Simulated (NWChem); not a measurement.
# HF/3-21G run of HI (hydrogen iodide)

We compute energy and gradient of HI (hydrogen iodide). 

The results are computed with NWChem 7.3.0.

1 further run of the same task is left out (set aside as unsound or not needed).

**Measured values to compare with.**

NIST CCCBDB quotes, for the gas: dipole moment 0.45 D.

The results are compared with them further down.

## 1. Starting point

HI has 2 atoms, charge 0, and is taken as a singlet. As SMILES, `I`. The coordinates come from a PBE0-D4/def2-TZVP relaxation.

Bond lengths: I1–H2 1.610 Å.

## 2. Energy and gradient at HF/3-21G

Contents of run.py:

```python
from ase import Atoms
from ase.calculators.nwchem import NWChem

system = Atoms(['I', 'H'], positions=[
    [-0.683900, 0.245800, -0.346200],
    [0.683900, -0.245800, 0.346200],
])

calc = NWChem(
    label='sp',
    theory='scf',
    memory='2200 mb',
    basis='3-21G',
    basispar='spherical bse',
    scf={'nopen': '0', 'rhf': None, 'thresh': '1e-08', 'maxiter': '80'},
)
system.calc = calc

forces = system.get_forces()
print(f"energy = {system.get_potential_energy():.6f} eV")
print("forces (eV/A):")
for s, f in zip(system.symbols, forces):
    print(f"{s:2s} {f[0]:10.5f} {f[1]:10.5f} {f[2]:10.5f}")
print("dipole (e A):", system.get_dipole_moment().round(4))
```

Launch:

```
export ASE_NWCHEM_COMMAND="nwchem PREFIX.nwi > PREFIX.nwo"
python run.py
```

Standard output:

```text
energy = -187428.516390 eV
forces (eV/A):
I    -0.49303    0.17720   -0.24960
H     0.49303   -0.17720    0.24960
dipole (e A): [ 0.1586 -0.057   0.0803]
```

The calculator wrote sp.nwi:

```
title "sp"

permanent_dir sp

scratch_dir sp

start sp

geometry units angstrom nocenter noautosym noautoz
  I  -6.8389999999999995e-01 2.4579999999999999e-01 -3.4620000000000001e-01
  H  6.8389999999999995e-01 -2.4579999999999999e-01 3.4620000000000001e-01
end

memory 2200 mb

basis spherical bse noprint
   * library 3-21G
end

scf
  nopen 0
  rhf
  thresh 1e-08
  maxiter 80
end

task scf gradient
```

sp.nwo, cut to the lines that bear on the results:

```text
[...]
         Total SCF energy =  -6887.870989825024
      One-electron energy =  -9511.665187595107
      Two-electron energy =   2606.373624039324
 Nuclear repulsion energy =     17.420573730759
[... 3 lines left out ...]
             Final eigenvalues
[... 37 lines left out ...]
                       ROHF Final Molecular Orbital Analysis
[...]
  wavefunction    =   RHF
                         RHF ENERGY GRADIENTS
    atom               coordinates                        gradient
                 x          y          z           x          y          z
   1 I      -1.292384   0.464495  -0.654223    0.009588  -0.003446   0.004854
   2 H       1.292384  -0.464495   0.654223   -0.009588   0.003446  -0.004854
[...]
```

Run time: 2.2 s. Hardware: 1 thread of AMD EPYC 9R14 (Zen 4), shared host; peak memory 0.099 GiB.

## 3. What came out

Level: HF/3-21G.

```
                quantity           value
            total energy  -6887.87099 Eh
           dipole moment          0.90 D
             HOMO energy       -10.38 eV
             LUMO energy         3.17 eV
           HOMO–LUMO gap        13.54 eV
largest force on an atom      0.580 eV/Å
```

What this shows: The largest force is 0.58 eV/Å: the shape isn't a stationary point for this species at this level. Relativity is left out although the molecule holds a heavy atom. Experiment gives 0.45 D for the dipole moment (NIST CCCBDB), so the computed value is 0.45 D (99 %) too high.
